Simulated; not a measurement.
# Co5Si6Ru: a closer look at a trial structure, part 3 of 4

Aim: for this structure of Co5Si6Ru, compute bands, density of states and charges, tighten the relaxation and compute its phonons.

DFT PBE, scalar-relativistic, plane waves, PAW.

## 4. A stricter relaxation, on the response runs' mesh and smearing

input.yaml reads:

```yaml
crystal:
  lattice:
    - [2.8446330171, 0.0, 0.0]
    - [0.0, 2.8446330171, 0.0]
    - [0.0, 0.0, 16.5051129823]
  atoms:
    - { symbol: Co, position: [0.0, 0.0, 0.6638767997], spin: 0.65 }
    - { symbol: Co, position: [0.0, 0.0, 0.827809072], spin: 0.49 }
    - { symbol: Co, position: [0.0, 0.0, 0.172190928], spin: 0.49 }
    - { symbol: Co, position: [0.0, 0.0, 0.3361232003], spin: 0.65 }
    - { symbol: Co, position: [0.0, 0.0, 0.5], spin: 0.6 }
    - { symbol: Si, position: [0.5, 0.5, 0.7458652895] }
    - { symbol: Si, position: [0.5, 0.5, 0.908680982] }
    - { symbol: Si, position: [0.5, 0.5, 0.091319018] }
    - { symbol: Si, position: [0.5, 0.5, 0.2541347105] }
    - { symbol: Si, position: [0.5, 0.5, 0.4180087649] }
    - { symbol: Si, position: [0.5, 0.5, 0.5819912351] }
    - { symbol: Ru, position: [0.0, 0.0, 0.0] }
basis:
  ecutwfc: 420
kpoints:
  mp_grid: { grid: [14, 14, 4] }
hamiltonian:
  xc: pbe
scf:
  occupations: { method: gaussian, width: 0.2 }
output:
  forces: true
  stress: true
  eigenvalues: true
  populations: true
magnetization:
  spin_polarized: true
relax:
  adjacent_minimum: "off"
  f_tol: 0.001
  max_steps: 60
  cell: { stress_tol: 0.01 }
```

Launch:

```
> dft run input.yaml --threads 4 --pin off --max-ram 8192MiB --backend cpu --events-out ev --progress --plain --runs-dir out
```

The program printed:

```text
Warning: RAYON_NUM_THREADS=4 ignored (pool sized by the plan → 4); use --threads N
Engine: dft, aarch64-unknown-linux-gnu
Pseudopotentials: kind: paw
Pseudopotential: Co, paw, valence charge 17, recommended cutoff 420 eV (normal), Co.paw
Pseudopotential: Si, paw, valence charge 4, recommended cutoff 420 eV (normal), Si.paw
Pseudopotential: Ru, paw, valence charge 16, recommended cutoff 420 eV (normal), Ru.paw
Functional definition: PBE
  parameter kappa = 0.804
  parameter beta = 0.06672455060314922
  exchange = pbe_x(kappa = kappa, mu = beta*pi^2/3)
  correlation = pbe_c(beta = beta)
Crystal: 12 atoms, lattice volume = 133.558 Å³
Basis set: ecut = 420 eV, 2619 PW (Γ), exchange–correlation on 40×40×240 points (8 copies of the dense FFT grid, shifted against one another)
Bands: 77, of which v1, the nominal top of the filled ones, is band 63 counted from 1 (62 counted from 0)
Symmetry: 16 space group operations
Space group: P4/mmm (ITA 123), of the structure as read, at distance tolerance 5.1e-5 Å
Magnetic group: BNS 123.339 (UNI 999), of the structure as read, at distance tolerance 5.1e-5 Å
k-points: 108 of 784
Non-local potential: Co, projectors of the file, l = 0: 3, l = 1: 2, l = 2: 3, l = 3: 1
Non-local potential: Si, projectors of the file, l = 0: 2, l = 1: 2, l = 2: 2
Non-local potential: Ru, projectors of the file, l = 0: 3, l = 1: 2, l = 2: 2, l = 3: 1
PAW form: soft (Blöchl's): semilocal exchange-correlation on the pseudo side does not see the compensation charge
PAW one-centre angular grid: Co, 590 points (default); XC on 64 Gauss nodes
PAW one-centre angular grid: Si, 110 points (default); XC on 64 Gauss nodes
PAW one-centre angular grid: Ru, 590 points (default); XC on 64 Gauss nodes
Initial density: superposition of atomic densities (chi_scale 0.1, normalization cell)
Starting moments: Σ|m| = 2.88 μB on 5 of 12 sites
Initial wavefunctions: pseudopotential atomic-orbital guess
Functional: x = pbe(κ = 0.804, μ = 0.2195149727645171), c = pbe(β = 0.06672455060314922)
SCF iter   1: F=—  HF=-35321.998729 eV  |F-HF|=—  |Δ(HF+E_count)|=         —  Δρ=5.52e-2 (↑3.42e-2 ↓5.52e-2)  dr2=8.52e0  dr2_m=3.34e-1  M=3.118 μB ∫|m|=3.281 μB  β_m=0.30  ethr=3.10e-3  ⟨swp⟩=8.1  Hψ=65874  notcnv=0
Mixer restart at iter 1: flushing history
preconditioner: auto → Kerker (q_TF=auto, 2.698 Å⁻¹)  [metal: Δε(μ)=0.000 eV  Ē_g=6.741 eV  σ=0.200 eV  W_gap=0.00  n_scr=50 (ndim 8)  ℏωp=28.2 eV  f_vac=0.000  D(μ)=9.26/eV (n_scr^D=114)]
spin=Collinear: Kerker preconditioning applied to the charge; magnetization (m = ρ↑ − ρ↓) channel mixes plain (no charge-response kernel on spin).
SCF iter   2: F=—  HF=-35320.905560 eV  |F-HF|=—  |Δ(HF+E_count)|=    1.09e0  Δρ=2.42e-2 (↑2.42e-2 ↓2.09e-2)  dr2=2.82e0  dr2_m=1.72e-1  M=3.085 μB ∫|m|=3.278 μB  β_m=0.34  ethr=3.10e-3  ⟨swp⟩=2.2  Hψ=26550  notcnv=0  defer=1003
SCF iter   3: F=—  HF=-35324.644538 eV  |F-HF|=—  |Δ(HF+E_count)|=    3.74e0  Δρ=1.99e-2 (↑1.99e-2 ↓1.48e-2)  dr2=2.03e0  dr2_m=7.10e-2  M=3.055 μB ∫|m|=3.267 μB  β_m=0.67  ethr=2.26e-3  ⟨swp⟩=2.0  Hψ=20075  notcnv=0  defer=981
SCF iter   4: F=—  HF=-35329.347492 eV  |F-HF|=—  |Δ(HF+E_count)|=    4.70e0  Δρ=2.18e-2 (↑1.56e-2 ↓2.18e-2)  dr2=2.98e0  dr2_m=1.52e-2  M=2.786 μB ∫|m|=3.068 μB  β_m=0.75  ethr=1.63e-3  ⟨swp⟩=2.1  Hψ=27765  notcnv=0  defer=1051
SCF iter   5: F=—  HF=-35329.360441 eV  |F-HF|=—  |Δ(HF+E_count)|=   1.29e-2  Δρ=9.02e-3 (↑9.02e-3 ↓4.57e-3)  dr2=2.38e-1  dr2_m=1.76e-2  M=2.624 μB ∫|m|=2.903 μB  β_m=0.82  ethr=1.63e-3  ⟨swp⟩=2.3  Hψ=26832  notcnv=0  defer=1052
SCF iter   6: F=—  HF=-35329.487395 eV  |F-HF|=—  |Δ(HF+E_count)|=         —  Δρ=5.05e-3 (↑5.05e-3 ↓3.32e-3)  dr2=1.95e-1  dr2_m=1.42e-2  M=2.541 μB ∫|m|=2.788 μB  β_m=0.82  ethr=1.90e-4  ⟨swp⟩=2.1  Hψ=29437  notcnv=0  defer=1093
SCF iter   7: F=—  HF=-35329.470651 eV  |F-HF|=—  |Δ(HF+E_count)|=   1.67e-2  Δρ=3.49e-3 (↑1.73e-3 ↓3.49e-3)  dr2=1.08e-1  dr2_m=1.49e-3  M=2.536 μB ∫|m|=2.767 μB  β_m=0.77  ethr=1.56e-4  ⟨swp⟩=1.3  Hψ=17072  notcnv=0  defer=1094
SCF iter   8: F=—  HF=-35329.472430 eV  |F-HF|=—  |Δ(HF+E_count)|=   1.78e-3  Δρ=2.10e-3 (↑1.76e-3 ↓2.10e-3)  dr2=1.62e-2  dr2_m=1.27e-4  M=2.523 μB ∫|m|=2.744 μB  β_m=0.60  ethr=8.61e-5  ⟨swp⟩=1.2  Hψ=17204  notcnv=0  defer=1094
SCF iter   9: F=—  HF=-35329.472560 eV  |F-HF|=—  |Δ(HF+E_count)|=   1.31e-4  Δρ=8.61e-4 (↑8.61e-4 ↓5.75e-4)  dr2=3.46e-3  dr2_m=3.99e-5  M=2.523 μB ∫|m|=2.744 μB  β_m=0.65  ethr=1.29e-5  ⟨swp⟩=2.0  Hψ=21618  notcnv=0  defer=1093
SCF iter  10: F=—  HF=-35329.472572 eV  |F-HF|=—  |Δ(HF+E_count)|=   1.12e-5  Δρ=4.92e-4 (↑1.61e-4 ↓4.92e-4)  dr2=3.09e-4  dr2_m=8.55e-5  M=2.535 μB ∫|m|=2.756 μB  β_m=0.82  ethr=2.76e-6  ⟨swp⟩=2.0  Hψ=21366  notcnv=0  defer=1092
SCF iter  11: F=—  HF=-35329.472549 eV  |F-HF|=—  |Δ(HF+E_count)|=   2.31e-5  Δρ=3.15e-4 (↑3.14e-4 ↓3.15e-4)  dr2=3.15e-4  dr2_m=3.60e-6  M=2.535 μB ∫|m|=2.757 μB  β_m=0.75  ethr=2.47e-7  ⟨swp⟩=2.0  Hψ=22720  notcnv=0  defer=1092
SCF iter  12: F=—  HF=-35329.472556 eV  |F-HF|=—  |Δ(HF+E_count)|=   7.11e-6  Δρ=1.78e-4 (↑1.39e-4 ↓1.78e-4)  dr2=9.49e-5  dr2_m=1.02e-6  M=2.536 μB ∫|m|=2.758 μB  β_m=0.62  ethr=2.47e-7  ⟨swp⟩=2.0  Hψ=23627  notcnv=0  defer=1093
SCF iter  13: F=—  HF=-35329.472541 eV  |F-HF|=—  |Δ(HF+E_count)|=   1.47e-5  Δρ=6.02e-5 (↑3.62e-5 ↓6.02e-5)  dr2=9.17e-6  dr2_m=2.83e-7  M=2.536 μB ∫|m|=2.758 μB  β_m=0.77  ethr=7.59e-8  ⟨swp⟩=2.0  Hψ=21158  notcnv=0  defer=1091
SCF iter  14: F=—  HF=-35329.472544 eV  |F-HF|=—  |Δ(HF+E_count)|=   2.55e-6  Δρ=5.86e-5 (↑1.40e-5 ↓5.86e-5)  dr2=6.99e-6  dr2_m=8.06e-7  M=2.537 μB ∫|m|=2.758 μB  β_m=0.88  ethr=7.34e-9  ⟨swp⟩=2.0  Hψ=22730  notcnv=0  defer=1091
SCF iter  15: F=—  HF=-35329.472544 eV  |F-HF|=—  |Δ(HF+E_count)|=   1.04e-7  Δρ=2.52e-5 (↑1.22e-5 ↓2.52e-5)  dr2=1.17e-6  dr2_m=1.90e-7  M=2.537 μB ∫|m|=2.759 μB  β_m=0.94  ethr=5.59e-9  ⟨swp⟩=2.0  Hψ=20602  notcnv=0  defer=1091
SCF iter  16: F=—  HF=-35329.472544 eV  |F-HF|=—  |Δ(HF+E_count)|=   2.81e-8  Δρ=1.13e-5 (↑7.08e-6 ↓1.13e-5)  dr2=4.56e-7  dr2_m=8.50e-9  M=2.537 μB ∫|m|=2.759 μB  β_m=0.90  ethr=9.36e-10  ⟨swp⟩=2.0  Hψ=23069  notcnv=0  defer=1091
SCF iter  17: F=—  HF=-35329.472544 eV  |F-HF|=—  |Δ(HF+E_count)|=   1.46e-8  Δρ=1.33e-5 (↑7.69e-6 ↓1.33e-5)  dr2=6.81e-7  dr2_m=1.11e-8  M=2.537 μB ∫|m|=2.759 μB  β_m=0.64  ethr=3.64e-10  ⟨swp⟩=2.0  Hψ=29827  notcnv=0  defer=1091
SCF iter  18: F=—  HF=-35329.472544 eV  |F-HF|=—  |Δ(HF+E_count)|=   3.06e-9  Δρ=1.32e-5 (↑6.56e-6 ↓1.32e-5)  dr2=6.29e-7  dr2_m=1.53e-8  M=2.537 μB ∫|m|=2.759 μB  β_m=0.32  ethr=3.64e-10  ⟨swp⟩=1.0  Hψ=16632  notcnv=0  defer=1091
SCF iter  19: F=—  HF=-35329.472544 eV  |F-HF|=—  |Δ(HF+E_count)|=   2.02e-8  Δρ=4.64e-6 (↑1.98e-6 ↓4.64e-6)  dr2=9.75e-8  dr2_m=2.49e-9  M=2.538 μB ∫|m|=2.759 μB  β_m=0.19  ethr=3.64e-10  ⟨swp⟩=1.6  Hψ=17585  notcnv=0  defer=1091
SCF iter  20: F=-35329.472544 eV  HF=-35329.472544 eV  |F-HF|=1.09e-8  |Δ(HF+E_count)|=   3.73e-9  Δρ=2.27e-6 (↑3.75e-7 ↓2.27e-6)  dr2=1.18e-8  dr2_m=1.32e-9  M=2.538 μB ∫|m|=2.759 μB  ethr=7.80e-11  ⟨swp⟩=9.5  Hψ=64807  notcnv=0
SCF 1 converged in 20 iterations: F = -35329.472544 eV  dr2 = 1.18e-8
relax step   1: F+E_penalty+E_count = -35329.47254354 eV  Δ(F+E_penalty+E_count) = +0.000e0 eV  max|allowed force component| = 2.292e-2 eV/Å  Δτ_max = 0.0000 Å  P = +0.070 GPa  Ω = 133.558 Å³  (20 SCF iters, dr2 threshold 1.00e-7 eV, accepted)
[... 21 lines left out ...]
relax step   2: F+E_penalty+E_count = -35329.47262154 eV  Δ(F+E_penalty+E_count) = -7.801e-5 eV  max|allowed force component| = 1.507e-2 eV/Å  Δτ_max = 0.0016 Å  P = +0.030 GPa  Ω = 133.585 Å³  energy of the carried Pulay correction = -1.521e-5 eV  (13 SCF iters, dr2 threshold 6.37e-8 eV, accepted)
[... 18 lines left out ...]
relax step   3: F+E_penalty+E_count = -35329.47265830 eV  Δ(F+E_penalty+E_count) = -3.676e-5 eV  max|allowed force component| = 2.911e-3 eV/Å  Δτ_max = 0.0020 Å  P = -0.007 GPa  Ω = 133.619 Å³  energy of the carried Pulay correction = -3.394e-5 eV  (13 SCF iters, dr2 threshold 1.48e-8 eV, accepted)
[... 15 lines left out ...]
relax step   4: F+E_penalty+E_count = -35329.47266330 eV  Δ(F+E_penalty+E_count) = -4.999e-6 eV  max|allowed force component| = 4.828e-4 eV/Å  Δτ_max = 0.0002 Å  P = +0.002 GPa  Ω = 133.612 Å³  energy of the carried Pulay correction = -2.996e-5 eV  (10 SCF iters, dr2 threshold 5.29e-10 eV, accepted)
[... 16 lines left out ...]
relax step   5: F+E_penalty+E_count = -35329.47268641 eV  Δ(F+E_penalty+E_count) = -2.312e-5 eV  max|allowed force component| = 4.823e-4 eV/Å  Δτ_max = 0.0000 Å  P = +0.003 GPa  Ω = 133.612 Å³  stress off target by 3.00e-3 GPa  SCF on the basis re-selected at this cell (its energy is not comparable with the rows above)  (10 SCF iters)
basis re-selected at this cell: Δ(F+E_penalty+E_count) = -2.312e-5 eV, ΔP = +0.000 GPa vs the last step (what re-selecting the basis moved, of the pressure what is left beyond the Pulay correction that the steps carried, after the strain that the cell walked since its last selection, with what the two solves' SCF thresholds leave and, on support functions, any second-order correction that the steps lacked; it is no measure of the basis error at this ecutwfc). This SCF's stress stands 3.00e-3 GPa from its target on what of the cell is left free (relax.cell.stress_tol is 1.00e-2 GPa) and its largest allowed force component is 4.82e-4 eV/Å (relax.f_tol is 1.00e-3 eV/Å): within both
SCF converged after 10 iterations
Magnetization: 2.5681 μB (63.7841 up, 61.2159 down)
Absolute magnetization: 2.7930 μB (∫|ρ↑−ρ↓|, with the PAW one-centre terms)
Spin contamination: 0.0630 ħ² per cell (⟨S²⟩ above its minimum at these occupations)
Per-site moments (μB) at R_I (Å): [(0.5578243715493798, 0.999620694443568), (0.47540634985655855, 0.9964326777202811), (0.4754063498565581, 0.9964326777202813), (0.5578243715493801, 0.9996206944435695), (0.5375930070737478, 0.9998950434327446), (0.004401107370819958, 0.999620694443568), (0.002300315311644154, 0.9964326777202811), (0.0023003153116441894, 0.9964326777202813), (0.00440110737081983, 0.9996206944435695), (0.0036928743535430673, 0.9996610371717537), (0.0036928743535428773, 0.9996610371717551), (0.02339461800000945, 1.0368488538302327)]
Free energy (F): -35329.472686 eV
Harris-Foulkes:  -35329.472686 eV  (|F-HF|=7.28e-12)
Internal energy: -35329.301588 eV  (E = F + TS)
E sigma→0 (E₀):  -35329.387137 eV
Entropy (-TS):   -0.171098 eV (-14.258 meV/atom)
Fermi energy:    17.652316 eV
--- Per-component energies (eV) ---
  E_band       = -1225.647338
  E_kinetic    = 3075.014773
  E_local      = -19427.700266  (includes V_loc(G=0)·N_el)
  E_nonlocal   = 2775.293018
  E_hartree    = 8313.555587
  E_xc         = -1333.958960
  E_vxc        = -1569.690078  (∫ρ·V_xc dr)
  E_paw        = -14126.815059  (= ΣΔE_a)
  E_vpaw       = -2705.675866  (= ΣTr[D̂ρ^β])
  E_aug_tail   = 0.000082  (compensation charges beyond the density's cutoff)
  E_ewald      = -14604.690763
  E_smearing   = -0.171098  (= −TS)
  E_closure    = 0.000000  (closes the sum)
  Σ components = -35329.472686   (vs F -35329.472686, Δ=0.00e0)
--- Forces (eV/Å), atoms counted from 1 ---
  atom   1  Co     0.00000000     0.00000000     0.00048228
  atom   2  Co     0.00000000     0.00000000     0.00040477
  atom   3  Co     0.00000000     0.00000000    -0.00040477
  atom   4  Co     0.00000000     0.00000000    -0.00048228
  atom   5  Co    -0.00000000    -0.00000000     0.00000000
  atom   6  Si     0.00000000     0.00000000    -0.00033390
  atom   7  Si     0.00000000     0.00000000     0.00019972
  atom   8  Si     0.00000000     0.00000000    -0.00019972
  atom   9  Si     0.00000000     0.00000000     0.00033390
  atom  10  Si     0.00000000     0.00000000     0.00021111
  atom  11  Si     0.00000000     0.00000000    -0.00021111
  atom  12  Ru     0.00000000     0.00000000     0.00000000
  max |Σ_I F_I| component: 8.13e-20 eV/Å
--- Stress (GPa, compression-positive) ---
        0.002996       0.000000       0.000000
        0.000000       0.002996       0.000000
        0.000000       0.000000       0.002633
  P = ⅓ Tr σ = 0.0029 GPa (0.029 kbar)
--- Band table (eV; the first three rows and the last of 216) ---
  k-point 0 ↑: bands = ["-77.8460", "-77.8457", "-77.8301", "-77.7829", "-77.7829", "-55.2672", "-41.2139", "-41.1952", "-41.1583", "-41.1277", "-41.1277", "-41.1273", "-41.1273", "-41.1116", "-41.1116", "-41.1085", "-41.1080", "-41.0755", "-41.0755", "-41.0755", "-41.0755", "-25.4143", "-25.1453", "-25.1453", "3.6134", "4.0963", "4.3240", "5.7298", "5.9307", "7.7916", "9.0360", "11.2634", "11.4836", "12.7493", "12.9468", "13.3969", "13.5724", "13.6763", "13.8068", "14.0782", "14.2209", "14.3997", "14.7359", "14.7359", "15.0114", "15.0114", "15.0740", "15.0740", "15.7579", "15.7579", "15.7778", "15.7778", "16.0333", "16.0712", "16.1256", "16.1699", "16.1998", "16.2958", "16.2958", "17.1555", "17.1981", "17.2008", "17.6187", "18.5421", "19.3395", "20.1164", "20.1164", "21.0328", "21.0328", "21.2078", "21.2078", "21.3614", "23.2736", "23.2736", "23.3231", "23.3231", "23.8123"]
[... 3 lines left out ...]
--- Relaxed structure (4 steps of the walk, 4 accepted, 1 SCFs on fresh bases) ---
  F+E_penalty+E_count = -35329.47268641 eV   max|allowed force component| = 4.823e-4 eV/Å   (the final SCF, on the basis selected at the relaxed cell)
  cell:  # Å, volume = 133.6116 Å³
    - [2.843875195197912, 8.373360016536293e-37, 0.0]
    - [8.373360016536293e-37, 2.843875195197912, 0.0]
    - [0.0, 0.0, 16.5204943871096]
  atoms:
    - { symbol: Co, position: [-3.3885051670283372e-37, -9.779831986138697e-38, 0.6637929936320949] }
    - { symbol: Co, position: [5.20672745177525e-37, -1.1432761335908617e-37, 0.8277021723977285] }
    - { symbol: Co, position: [7.190242671499155e-37, -1.473862003544846e-37, 0.17229782760227164] }
    - { symbol: Co, position: [-2.066161687212401e-37, -8.126902636368775e-38, 0.33620700636790535] }
    - { symbol: Co, position: [-2.4546000844083323e-36, -4.821043936828932e-38, 0.49999999999999994] }
    - { symbol: Si, position: [0.5000000000000001, 0.5000000000000001, 0.7456481254159902] }
    - { symbol: Si, position: [0.5000000000000001, 0.5000000000000001, 0.908715985617251] }
    - { symbol: Si, position: [0.5000000000000001, 0.5000000000000001, 0.09128401438274907] }
    - { symbol: Si, position: [0.5000000000000001, 0.5000000000000001, 0.25435187458400965] }
    - { symbol: Si, position: [0.5000000000000001, 0.5000000000000001, 0.418072746340297] }
    - { symbol: Si, position: [0.5000000000000001, 0.5000000000000001, 0.5819272536597029] }
    - { symbol: Ru, position: [3.495945574763382e-36, 8.402390861330431e-38, -1.0263885477944371e-21] }
--- Löwdin populations: 12 sites ---
  site symbol       q [e]    m [muB]
     0     Co     16.6395     0.5310
     1     Co     16.6397     0.4541
     2     Co     16.6397     0.4541
     3     Co     16.6395     0.5310
     4     Co     16.6412     0.5111
     5     Si      4.0729     0.0373
     6     Si      3.9255     0.0136
     7     Si      3.9255     0.0136
     8     Si      4.0729     0.0373
     9     Si      4.0790     0.0353
    10     Si      4.0790     0.0353
    11     Ru     16.0671     0.0217
  spilling = 0.012629 (of n_electrons = 125.000000)
```

Wall time 5.1 min (4 threads of Arm Neoverse V1, shared host); peak memory 1.7 GiB.

The steps of the relaxation:

```csv
step,energy from step 1 (eV/cell),largest force component (eV/Å),pressure (GPa),volume (Å³)
1,0.0000,0.0229,0.07,133.56
2,-0.0001,0.0151,0.03,133.59
3,-0.0001,0.0029,-0.01,133.62
4,-0.0001,0.0005,0.00,133.61
5,-0.0001,0.0005,0.00,133.61
```

Step 1 is the start. Step 5 repeats the geometry before it on a plane-wave basis chosen anew for that cell, so its energy need not be comparable with the rows above.

|  | before | after | change |
| --- | --- | --- | --- |
| a (Å) | 2.845 | 2.844 | 0.0 % |
| b (Å) | 2.845 | 2.844 | 0.0 % |
| c (Å) | 16.505 | 16.520 | +0.1 % |
| volume (Å³/atom) | 11.13 | 11.13 | 0.0 % |
| shortest distance (Å) | 2.414 | 2.416 | +0.1 % |
| space group (0.01 Å) | P4/mmm | P4/mmm | same |

Forces and stress were held to the start's 16 operations: a distortion of lower symmetry was not tested.

Site by site:

```tsv
atom	moment in the atom's sphere (μB)	Löwdin electrons
Co1	0.56	16.64
Co2	0.48	16.64
Co3	0.48	16.64
Co4	0.56	16.64
Co5	0.54	16.64
Si6	0.00	4.07
Si7	0.00	3.93
Si8	0.00	3.93
Si9	0.00	4.07
Si10	0.00	4.08
Si11	0.00	4.08
Ru12	0.02	16.07
```

The Löwdin counts miss 1.58 of the 125 electrons, which the atomic orbitals do not span, so they are no charges.

(Part 3 of 4 ends here.)
